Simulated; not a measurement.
# C₂H₅BrMg: a spread of methods and bases

Aim: run C₂H₅BrMg under a spread of inputs, and see what each costs and gives.

Method: the settings change from run to run; program: unnamed code, Gaussian basis.

## 1. The molecule

The structure was relaxed beforehand with PBE0-D4 in a triple-zeta def2 set.

SMILES `C[CH2][Mg][Br]`, 9 atoms, charge 0, spin multiplicity 1.

Atoms are counted from 1 here; the program's logs count them from 0.

Bond lengths: C1–C2 1.530 Å, C1–H5 1.094 Å, C1–H6 1.096 Å, C1–H7 1.094 Å, C2–Mg3 2.086 Å, C2–H8 1.097 Å, C2–H9 1.097 Å, Mg3–Br4 2.348 Å. Angles: C2–C1–H5 112.1°, C2–C1–H6 112.1°, C2–C1–H7 112.1°, H5–C1–H6 106.7°, H5–C1–H7 106.7°, H6–C1–H7 106.7°, C1–C2–Mg3 116.2°, C1–C2–H8 109.9°, C1–C2–H9 109.9°, Mg3–C2–H8 107.5°, Mg3–C2–H9 107.6°, H8–C2–H9 105.1°, C2–Mg3–Br4 179.8°.

## 2. PBE/def2-TZVPD

Set apart from the defaults: charge -1, multiplicity 2, restricted open-shell orbitals, atoms shaken by 0.03 Å, D3(BJ) with three-body dispersion.

The input, in.yaml:

```yaml
crystal:
  periodic: [false, false, false]
  atoms:
    - {symbol: C, position_ang: [-0.571179, 1.011564, 0.500392]}
    - {symbol: C, position_ang: [0.307611, -0.240919, 0.506300]}
    - {symbol: Mg, position_ang: [0.456269, -1.277578, -1.237551]}
    - {symbol: Br, position_ang: [0.650857, -2.516284, -3.311428]}
    - {symbol: H, position_ang: [-1.502696, 0.760558, 0.270996]}
    - {symbol: H, position_ang: [-0.570061, 1.480010, 1.528548]}
    - {symbol: H, position_ang: [-0.111564, 1.707555, -0.219355]}
    - {symbol: H, position_ang: [1.394311, 0.008486, 0.818084]}
    - {symbol: H, position_ang: [0.009011, -0.985126, 1.295617]}
basis:
  gaussian: {orbitals: def2-TZVPD}
total_charge: -1
magnetization: {spin_polarized: false, initial_magnetization: 1}
hamiltonian: {xc: {name: PBE}, dispersion: d3bjatm}
output: {forces: true}
```

Command:

```sh
$ dft run in.yaml --threads 4 --pin off --events-out ev --progress --plain --max-ram 10444MiB
```

What it wrote, shortened:

```text
Functional definition: PBE
  name "PBE"
  cite "Perdew, Burke & Ernzerhof, Phys. Rev. Lett. 77, 3865 (1996) doi:10.1103/PhysRevLett.77.3865"
  parent pbe
[...]
1331 factors; their error is unknown
[...]
mean field -77631.67183796 eV, -2852.9113194080 hartree, gradient 1.3e-5 eV, S^2 0.750000; 9 other end points of the search recorded, 0 dependent functions left out
[...]
reference -77631.67189238 eV, -2852.9113214078 hartree; 33, 32 occupied and 178, 179 virtual orbitals, 1331 factors
Total energy: -77631.83661720 eV, -2852.9173749333 hartree
Atom 0 at    -0.571179     1.011564     0.500392 Å, force     4.780405     0.938050     2.164492 eV/Å
Atom 1 at     0.307611    -0.240919     0.506300 Å, force     1.298736    -0.059412     1.510852 eV/Å
Atom 2 at     0.456269    -1.277578    -1.237551 Å, force     0.056957    -0.375202    -0.583458 eV/Å
Atom 3 at     0.650857    -2.516284    -3.311428 Å, force     0.053110    -0.271684    -0.446845 eV/Å
Atom 4 at    -1.502696     0.760558     0.270996 Å, force    -4.428601    -0.811384    -1.308312 eV/Å
Atom 5 at    -0.570061     1.480010     1.528548 Å, force    -0.131844     0.084832    -0.677859 eV/Å
Atom 6 at    -0.111564     1.707555    -0.219355 Å, force    -0.447327     0.273398     0.011332 eV/Å
Atom 7 at     1.394311     0.008486     0.818084 Å, force    -1.066478    -0.106038    -0.388500 eV/Å
Atom 8 at     0.009011    -0.985126     1.295617 Å, force    -0.114957     0.327440    -0.281702 eV/Å
Dipole moment:    -0.117182     0.125194    -0.072383 e Å
```

Run time: 12 s. Hardware: 4 threads of Intel Xeon Platinum 8175M at 2.50GHz, shared host; peak memory 0.67 GiB.

Largest force 5.331 eV/Å.

## 3. wB97X-V/6-31G*

This run has multiplicity 3, restricted open-shell orbitals, coordinates scaled by 0.96, high accuracy.

The input, in.yaml:

```yaml
crystal:
  periodic: [false, false, false]
  atoms:
    - {symbol: C, position_ang: [-0.482525, 0.955852, 0.483688]}
    - {symbol: C, position_ang: [0.342370, -0.259113, 0.488013]}
    - {symbol: Mg, position_ang: [0.451916, -1.259704, -1.242979]}
    - {symbol: Br, position_ang: [0.570828, -2.379122, -3.196148]}
    - {symbol: H, position_ang: [-1.482862, 0.753589, 0.235899]}
    - {symbol: H, position_ang: [-0.494269, 1.430730, 1.422836]}
    - {symbol: H, position_ang: [-0.137064, 1.666057, -0.208614]}
    - {symbol: H, position_ang: [1.325982, -0.023830, 0.780704]}
    - {symbol: H, position_ang: [-0.009415, -0.928907, 1.220185]}
basis:
  gaussian: {orbitals: "6-31G*"}
magnetization: {spin_polarized: false, initial_magnetization: 2}
hamiltonian: {xc: {name: wB97X-V}}
accuracy: high
output: {forces: true}
```

Launched as before.

What it wrote, shortened:

```text
Functional definition: wB97X-V
  name "wB97X-V"
  cite "Mardirossian & Head-Gordon, Phys. Chem. Chem. Phys. 16, 9904 (2014) doi:10.1039/C3CP54374A"
  cite "Becke, J. Chem. Phys. 107, 8554 (1997) doi:10.1063/1.475007"
  cite "Vydrov & Van Voorhis, J. Chem. Phys. 133, 244103 (2010) doi:10.1063/1.3521275"
[...]
      + integral(e_c_pw_opposite_spin*poly(b97_u_opposite, cos0, cos1)) + vv10(b, c)
1908 factors; integrals over basis functions are off by at most 1.1e-8 eV
394 factors; integrals over basis functions are off by at most 1.7e-9 eV
[...]
mean field -77626.58744777 eV, -2852.7244715147 hartree, gradient 7.3e-8 eV, S^2 2.000000; 4 other end points of the search recorded, 0 dependent functions left out
[...]
reference -77626.58744794 eV, -2852.7244715210 hartree; 33, 31 occupied and 61, 63 virtual orbitals, 1908 factors
Total energy: -77626.58744794 eV, -2852.7244715210 hartree
Atom 0 at    -0.482525     0.955852     0.483688 Å, force    -0.089844    -0.678672    -1.663486 eV/Å
Atom 1 at     0.342370    -0.259113     0.488013 Å, force    -0.660164     3.151186     4.479277 eV/Å
Atom 2 at     0.451916    -1.259704    -1.242979 Å, force     0.118553    -0.865550    -1.407086 eV/Å
Atom 3 at     0.570828    -2.379122    -3.196148 Å, force     0.110756    -0.917411    -1.566150 eV/Å
Atom 4 at    -1.482862     0.753589     0.235899 Å, force    -1.843616    -0.358508    -0.315297 eV/Å
Atom 5 at    -0.494269     1.430730     1.422836 Å, force     0.241789     0.557741     1.875615 eV/Å
Atom 6 at    -0.137064     1.666057    -0.208614 Å, force     0.684663     1.355060    -1.149662 eV/Å
Atom 7 at     1.325982    -0.023830     0.780704 Å, force     2.344827    -0.019928    -0.661628 eV/Å
Atom 8 at    -0.009415    -0.928907     1.220185 Å, force    -0.906962    -2.223917     0.408416 eV/Å
Dipole moment:    -0.160370     0.880711     1.324068 e Å
```

Wall time 56 s (4 threads of Intel Xeon Platinum 8175M at 2.50GHz, shared host); peak memory 0.99 GiB.

Largest force 5.516 eV/Å, dipole 7.68 D.

## 4. PBE-QIDH/6-31G*

Set apart from the defaults: atoms shaken by 0.08 Å, relativity set to scalar, the search for lower states set to off.

The input, in.yaml:

```yaml
crystal:
  periodic: [false, false, false]
  atoms:
    - {symbol: C, position_ang: [-0.634852, 1.002860, 0.555287]}
    - {symbol: C, position_ang: [0.402764, -0.337962, 0.399051]}
    - {symbol: Mg, position_ang: [0.513169, -1.184301, -1.301577]}
    - {symbol: Br, position_ang: [0.635445, -2.411984, -3.308494]}
    - {symbol: H, position_ang: [-1.517188, 0.799979, 0.211179]}
    - {symbol: H, position_ang: [-0.498119, 1.496399, 1.512547]}
    - {symbol: H, position_ang: [-0.112706, 1.751024, -0.182461]}
    - {symbol: H, position_ang: [1.521558, -0.035104, 0.816287]}
    - {symbol: H, position_ang: [-0.107896, -0.983718, 1.267489]}
basis:
  gaussian: {orbitals: "6-31G*"}
hamiltonian: {xc: {name: PBE-QIDH}, pseudopotentials: {relativity: scalar}}
scf: {lower_state_search: off}
output: {forces: true}
```

Launched as before.

What it wrote, shortened:

```text
Functional definition: PBE-QIDH
  name "PBE-QIDH"
  cite "Brémond, Sancho-García, Pérez-Jiménez & Adamo, J. Chem. Phys. 141, 031101 (2014) doi:10.1063/1.4890314"
  cite "Perdew, Burke & Ernzerhof, Phys. Rev. Lett. 77, 3865 (1996) doi:10.1103/PhysRevLett.77.3865"
[...]
916 factors; integrals over basis functions are off by at most 6.8e-4 eV
[...]
mean field -78299.03538833 eV, -2877.4364775286 hartree, gradient 2.8e-6 eV, S^2 0.000000; 0 other end points of the search recorded, 0 dependent functions left out
12 core orbitals not correlated: weight in the atoms' cores, before any rotation towards them, 0.999 or more for the frozen orbitals, at most 0.000 for the correlated occupied ones
reference -78299.03540165 eV, -2877.4364780183 hartree; 20, 20 occupied and 62, 62 virtual orbitals, 916 factors
second order -17.19647804 eV of doubles, -0.00000000 eV of singles
[...]
Atom 0 at    -0.634852     1.002860     0.555287 Å, force     9.997416     1.292162    -0.925532 eV/Å
Atom 1 at     0.402764    -0.337962     0.399051 Å, force    -1.028327     2.474586     5.911855 eV/Å
Atom 2 at     0.513169    -1.184301    -1.301577 Å, force     0.104038    -1.326254    -2.274624 eV/Å
Atom 3 at     0.635445    -2.411984    -3.308494 Å, force     0.002240     0.106702     0.090118 eV/Å
Atom 4 at    -1.517188     0.799979     0.211179 Å, force    -5.620879    -1.197949    -1.493084 eV/Å
Atom 5 at    -0.498119     1.496399     1.512547 Å, force    -0.686797    -0.422062     0.249983 eV/Å
Atom 6 at    -0.112706     1.751024    -0.182461 Å, force    -1.437099    -1.000312     1.218983 eV/Å
Atom 7 at     1.521558    -0.035104     0.816287 Å, force    -3.029376    -0.648508    -0.887873 eV/Å
Atom 8 at    -0.107896    -0.983718     1.267489 Å, force     1.698784     0.721633    -1.889826 eV/Å
Dipole moment:    -0.033356     0.352932     0.448684 e Å
Checks for a lower state left out: starts, cluster_reference, orbital_swaps, neighbouring_geometries, increment
```

Run time: 3.6 s. Hardware: 4 threads of Intel Xeon Platinum 8175M at 2.50GHz, shared host.

Largest force 10.123 eV/Å, dipole 2.75 D.

## 5. SVWN5/aug-pcseg-2

This run has a point charge of 1.00 e beside it, the search for lower states set to light.

The input, in.yaml:

```yaml
crystal:
  periodic: [false, false, false]
  atoms:
    - {symbol: C, position_ang: [-0.502630, 0.995680, 0.503842]}
    - {symbol: C, position_ang: [0.356636, -0.269909, 0.508347]}
    - {symbol: Mg, position_ang: [0.470746, -1.312191, -1.294770]}
    - {symbol: Br, position_ang: [0.594612, -2.478252, -3.329320]}
    - {symbol: H, position_ang: [-1.544648, 0.784988, 0.245729]}
    - {symbol: H, position_ang: [-0.514864, 1.490344, 1.482120]}
    - {symbol: H, position_ang: [-0.142775, 1.735476, -0.217306]}
    - {symbol: H, position_ang: [1.381231, -0.024823, 0.813233]}
    - {symbol: H, position_ang: [-0.009807, -0.967612, 1.271026]}
basis:
  gaussian: {orbitals: aug-pcseg-2, point_charges: [{charge: 1.00, position_ang: [4.297, 0.399, -0.317]}]}
hamiltonian: {xc: {name: SVWN5}}
scf: {lower_state_search: light}
output: {forces: true}
```

Same command.

What it wrote, shortened:

```text
Functional definition: SVWN5
  name "SVWN5"
  cite "Dirac, Proc. Camb. Phil. Soc. 26, 376 (1930) doi:10.1017/S0305004100016108"
  cite "Slater, Phys. Rev. 81, 385 (1951) doi:10.1103/PhysRev.81.385"
  cite "Vosko, Wilk & Nusair, Can. J. Phys. 58, 1200 (1980) doi:10.1139/p80-159"
[...]
1407 factors; their error is unknown
[...]
mean field -77508.13997459 eV, -2848.3716071621 hartree, gradient 8.5e-6 eV, S^2 0.000000; 0 other end points of the search recorded, 0 dependent functions left out
[...]
reference -77508.14006445 eV, -2848.3716104644 hartree; 32, 32 occupied and 262, 262 virtual orbitals, 1407 factors
Total energy: -77508.14006445 eV, -2848.3716104644 hartree
Atom 0 at    -0.502630     0.995680     0.503842 Å, force     0.415057    -0.511281    -0.358813 eV/Å
Atom 1 at     0.356636    -0.269909     0.508347 Å, force    -0.009318     0.825817     0.034798 eV/Å
Atom 2 at     0.470746    -1.312191    -1.294770 Å, force    -0.416287    -0.343930    -0.380257 eV/Å
Atom 3 at     0.594612    -2.478252    -3.329320 Å, force     0.130045     0.214175     0.293931 eV/Å
Atom 4 at    -1.544648     0.784988     0.245729 Å, force    -0.190220    -0.046453    -0.060433 eV/Å
Atom 5 at    -0.514864     1.490344     1.482120 Å, force     0.061747     0.041630     0.264449 eV/Å
Atom 6 at    -0.142775     1.735476    -0.217306 Å, force     0.043697     0.194439    -0.164838 eV/Å
Atom 7 at     1.381231    -0.024823     0.813233 Å, force     0.325466     0.097629     0.324740 eV/Å
Atom 8 at    -0.009807    -0.967612     1.271026 Å, force     0.057813    -0.413628     0.000212 eV/Å
Dipole moment:    -0.818409     0.015033     0.342652 e Å
```

Wall time 3.7 s (4 threads of Intel Xeon Platinum 8175M at 2.50GHz, shared host); peak memory 0.53 GiB.

Largest force 0.827 eV/Å, dipole 4.26 D.

## 6. B97/pcseg-2

Set apart from the defaults: atoms shaken by 0.15 Å.

The input, in.yaml:

```yaml
crystal:
  periodic: [false, false, false]
  atoms:
    - {symbol: C, position_ang: [-0.704232, 0.911164, 0.349230]}
    - {symbol: C, position_ang: [0.600029, -0.568149, 0.758012]}
    - {symbol: Mg, position_ang: [0.253171, -1.559911, -1.694361]}
    - {symbol: Br, position_ang: [0.480351, -2.476212, -3.477488]}
    - {symbol: H, position_ang: [-1.331904, 0.690824, 0.338273]}
    - {symbol: H, position_ang: [-0.505397, 1.611922, 1.322054]}
    - {symbol: H, position_ang: [-0.043498, 1.882025, -0.307740]}
    - {symbol: H, position_ang: [1.488569, -0.025153, 1.066814]}
    - {symbol: H, position_ang: [0.272329, -0.972811, 1.436156]}
basis:
  gaussian: {orbitals: pcseg-2}
hamiltonian: {xc: {name: B97}}
output: {forces: true}
```

Launched as before.

What it wrote, shortened:

```text
Functional definition: B97
  name "B97"
  cite "Becke, J. Chem. Phys. 107, 8554 (1997) doi:10.1063/1.475007"
[...]
      + integral(e_c_pw_opposite_spin*poly(b97_u_opposite, cos0, cos1, cos2))
1183 factors; their error is unknown
[...]
mean field -77631.64251998 eV, -2852.9102419919 hartree, gradient 1.9e-5 eV, S^2 0.000000; 0 other end points of the search recorded, 0 dependent functions left out
[...]
reference -77631.64255303 eV, -2852.9102432067 hartree; 32, 32 occupied and 160, 160 virtual orbitals, 1183 factors
Total energy: -77631.64255303 eV, -2852.9102432067 hartree
Atom 0 at    -0.704232     0.911164     0.349230 Å, force    61.704443    22.311066     4.490042 eV/Å
Atom 1 at     0.600029    -0.568149     0.758012 Å, force     3.599065     9.520363   -15.305771 eV/Å
Atom 2 at     0.253171    -1.559911    -1.694361 Å, force     0.013076     3.590434     7.967729 eV/Å
Atom 3 at     0.480351    -2.476212    -3.477488 Å, force     0.594245    -2.896588    -5.811195 eV/Å
Atom 4 at    -1.331904     0.690824     0.338273 Å, force   -55.634930   -18.988833    -2.448257 eV/Å
Atom 5 at    -0.505397     1.611922     1.322054 Å, force    -1.023680    -2.038554    -1.646567 eV/Å
Atom 6 at    -0.043498     1.882025    -0.307740 Å, force    -2.762600    -3.654688     0.803254 eV/Å
Atom 7 at     1.488569    -0.025153     1.066814 Å, force     0.260155     0.082235    -0.610986 eV/Å
Atom 8 at     0.272329    -0.972811     1.436156 Å, force    -6.749775    -7.925435    12.561751 eV/Å
Dipole moment:    -0.205840     0.049763    -0.057414 e Å
```

Run time: 5.5 s. Hardware: 4 threads of Intel Xeon Platinum 8175M at 2.50GHz, shared host; peak memory 0.52 GiB.

Largest force 65.768 eV/Å, dipole 1.05 D.

## 7. B2PLYP/6-31G

Options: atoms shaken by 0.08 Å.

The input, in.yaml:

```yaml
crystal:
  periodic: [false, false, false]
  atoms:
    - {symbol: C, position_ang: [-0.477197, 0.955186, 0.536813]}
    - {symbol: C, position_ang: [0.391748, -0.200107, 0.454999]}
    - {symbol: Mg, position_ang: [0.459996, -1.484956, -1.202854]}
    - {symbol: Br, position_ang: [0.706443, -2.357856, -3.325710]}
    - {symbol: H, position_ang: [-1.588924, 0.753870, 0.191323]}
    - {symbol: H, position_ang: [-0.523623, 1.393033, 1.613261]}
    - {symbol: H, position_ang: [-0.016862, 1.638295, -0.092513]}
    - {symbol: H, position_ang: [1.383574, -0.065962, 0.930914]}
    - {symbol: H, position_ang: [-0.008256, -0.934186, 1.322965]}
basis:
  gaussian: {orbitals: 6-31G}
hamiltonian: {xc: {name: B2PLYP}}
```

The command is unchanged.

What it wrote, shortened:

```text
Functional definition: B2PLYP
  name "B2PLYP"
  cite "Grimme, J. Chem. Phys. 124, 034108 (2006) doi:10.1063/1.2148954"
  cite "Becke, Phys. Rev. A 38, 3098 (1988) doi:10.1103/PhysRevA.38.3098"
  cite "Lee, Yang & Parr, Phys. Rev. B 37, 785 (1988) doi:10.1103/PhysRevB.37.785"
[...]
808 factors; integrals over basis functions are off by at most 3.3e-4 eV
[...]
mean field -77614.70337300 eV, -2852.2877398223 hartree, gradient 2.4e-6 eV, S^2 0.000000; 0 other end points of the search recorded, 0 dependent functions left out
12 core orbitals not correlated: weight in the atoms' cores, before any rotation towards them, 1.000 or more for the frozen orbitals, at most 0.000 for the correlated occupied ones
reference -77614.70353907 eV, -2852.2877459251 hartree; 20, 20 occupied and 38, 38 virtual orbitals, 808 factors
second order -12.41441199 eV of doubles, -0.00000000 eV of singles
Total energy: -77618.05543030 eV, -2852.4109256561 hartree
```

It took 1.3 s on 4 threads of Intel Xeon Platinum 8175M at 2.50GHz, shared host.

## 8. r2SCAN50/STO-3G

Set apart from the defaults: charge -1, multiplicity 2, atoms shaken by 0.15 Å, density fitting with def2-universal-jkfit.

The input, in.yaml:

```yaml
crystal:
  periodic: [false, false, false]
  atoms:
    - {symbol: C, position_ang: [-0.375646, 1.248847, 0.674302]}
    - {symbol: C, position_ang: [0.569829, -0.332799, 0.731777]}
    - {symbol: Mg, position_ang: [0.404320, -1.300073, -1.270432]}
    - {symbol: Br, position_ang: [0.571066, -2.375791, -3.398210]}
    - {symbol: H, position_ang: [-1.521898, 1.176418, 0.151710]}
    - {symbol: H, position_ang: [-0.425993, 1.452214, 1.533373]}
    - {symbol: H, position_ang: [-0.231428, 1.868957, -0.155443]}
    - {symbol: H, position_ang: [1.328302, 0.013718, 0.842631]}
    - {symbol: H, position_ang: [-0.207333, -0.884428, 1.190733]}
basis:
  gaussian: {orbitals: STO-3G, fitting: {mean_field: def2-universal-jkfit}}
total_charge: -1
magnetization: {spin_polarized: true, initial_magnetization: 1}
hamiltonian: {xc: {name: r2SCAN50}}
output: {forces: true}
```

The command is unchanged.

What it wrote, shortened:

```text
Functional definition: r2SCAN50
  name "r2SCAN50"
  cite "Bursch, Neugebauer, Ehlert & Grimme, J. Chem. Phys. 156, 134105 (2022) doi:10.1063/5.0086040"
  cite "Furness, Kaplan, Ning, Perdew & Sun, J. Phys. Chem. Lett. 11, 8208 (2020) doi:10.1021/acs.jpclett.0c02405"
  cite "Furness, Kaplan, Ning, Perdew & Sun, J. Phys. Chem. Lett. 11, 9248 (2020) doi:10.1021/acs.jpclett.0c03077"
  parent r2scan
[...]
618 factors; integrals over basis functions are off by at most 1.8e-2 eV
[...]
mean field -76779.44819341 eV, -2821.5926781288 hartree, gradient 3.6e-5 eV, S^2 0.752689; 0 other end points of the search recorded, 0 dependent functions left out
[...]
reference -76779.44819712 eV, -2821.5926782650 hartree; 33, 32 occupied and 9, 10 virtual orbitals, 618 factors
Total energy: -76779.44819712 eV, -2821.5926782650 hartree
Atom 0 at    -0.375646     1.248847     0.674302 Å, force    -2.942417   -10.498704   -17.689767 eV/Å
Atom 1 at     0.569829    -0.332799     0.731777 Å, force   -22.424528    -1.825557    -7.304932 eV/Å
Atom 2 at     0.404320    -1.300073    -1.270432 Å, force    -0.695173     0.768889     1.302376 eV/Å
Atom 3 at     0.571066    -2.375791    -3.398210 Å, force     0.401743    -0.753720    -1.535808 eV/Å
Atom 4 at    -1.521898     1.176418     0.151710 Å, force     3.136606    -1.471702     3.448451 eV/Å
Atom 5 at    -0.425993     1.452214     1.533373 Å, force    -0.906808     5.431421    14.424030 eV/Å
Atom 6 at    -0.231428     1.868957    -0.155443 Å, force     3.274206     2.487367     0.028504 eV/Å
Atom 7 at     1.328302     0.013718     0.842631 Å, force    18.743911     6.719628     5.185510 eV/Å
Atom 8 at    -0.207333    -0.884428     1.190733 Å, force     1.412461    -0.857623     2.141636 eV/Å
Dipole moment:     0.035644    -0.132530    -0.209445 e Å
```

It took 1.8 s on 4 threads of Intel Xeon Platinum 8175M at 2.50GHz, shared host.

Largest force 23.655 eV/Å, ⟨S²⟩ 0.753.

## 9. BLYP/def2-TZVPD

Set apart from the defaults: charge +1, multiplicity 2, high accuracy.

The input, in.yaml:

```yaml
crystal:
  periodic: [false, false, false]
  atoms:
    - {symbol: C, position_ang: [-0.502630, 0.995680, 0.503842]}
    - {symbol: C, position_ang: [0.356636, -0.269909, 0.508347]}
    - {symbol: Mg, position_ang: [0.470746, -1.312191, -1.294770]}
    - {symbol: Br, position_ang: [0.594612, -2.478252, -3.329320]}
    - {symbol: H, position_ang: [-1.544648, 0.784988, 0.245729]}
    - {symbol: H, position_ang: [-0.514864, 1.490344, 1.482120]}
    - {symbol: H, position_ang: [-0.142775, 1.735476, -0.217306]}
    - {symbol: H, position_ang: [1.381231, -0.024823, 0.813233]}
    - {symbol: H, position_ang: [-0.009807, -0.967612, 1.271026]}
basis:
  gaussian: {orbitals: def2-TZVPD}
total_charge: 1
magnetization: {spin_polarized: true, initial_magnetization: 1}
hamiltonian: {xc: {name: BLYP}}
accuracy: high
```

Same command.

What it wrote, shortened:

```text
Functional definition: BLYP
  name "BLYP"
  cite "Becke, Phys. Rev. A 38, 3098 (1988) doi:10.1103/PhysRevA.38.3098"
  cite "Lee, Yang & Parr, Phys. Rev. B 37, 785 (1988) doi:10.1103/PhysRevB.37.785"
[...]
3316 factors; integrals over basis functions are off by at most 2.5e-8 eV
[...]
mean field -77639.89691715 eV, -2853.2135854928 hartree, gradient 1.7e-8 eV, S^2 0.753962; 7 other end points of the search recorded, 0 dependent functions left out
reference -77639.89698510 eV, -2853.2135879900 hartree; 32, 31 occupied and 179, 180 virtual orbitals, 3316 factors
Total energy: -77639.89698510 eV, -2853.2135879900 hartree
```

Wall time 5.3 min (4 threads of Intel Xeon Platinum 8175M at 2.50GHz, shared host); peak memory 1.2 GiB.

⟨S²⟩ 0.754.

## 10. The runs in one table

```csv
level,charge,multiplicity,geometry,functions,energy (eV),time
PBE/def2-TZVPD,-1,2,shaken,211,-77631.837,12 s
wB97X-V/6-31G*,0,3,scaled,94,-77626.587,56 s
PBE-QIDH/6-31G*,0,1,shaken,94,-78304.768,3.6 s
SVWN5/aug-pcseg-2,0,1,"relaxed, point charge",294,-77508.140,3.7 s
B97/pcseg-2,0,1,shaken,192,-77631.643,5.5 s
B2PLYP/6-31G,0,1,shaken,70,-77618.055,1.3 s
r2SCAN50/STO-3G,-1,2,shaken,42,-76779.448,1.8 s
BLYP/def2-TZVPD,1,2,relaxed,211,-77639.897,5.3 min
```

## 11. Summary of results

| quantity | value |
| --- | --- |
| runs | 8 |
| quickest | B2PLYP/6-31G, 1.3 s |
| slowest | BLYP/def2-TZVPD, 5.3 min |

What this shows: The runs differ in state or geometry as well as level, so their energies can't be set against each other. BLYP/def2-TZVPD took 244 times as long as B2PLYP/6-31G. The jobs differ in tasks and options as well as level.
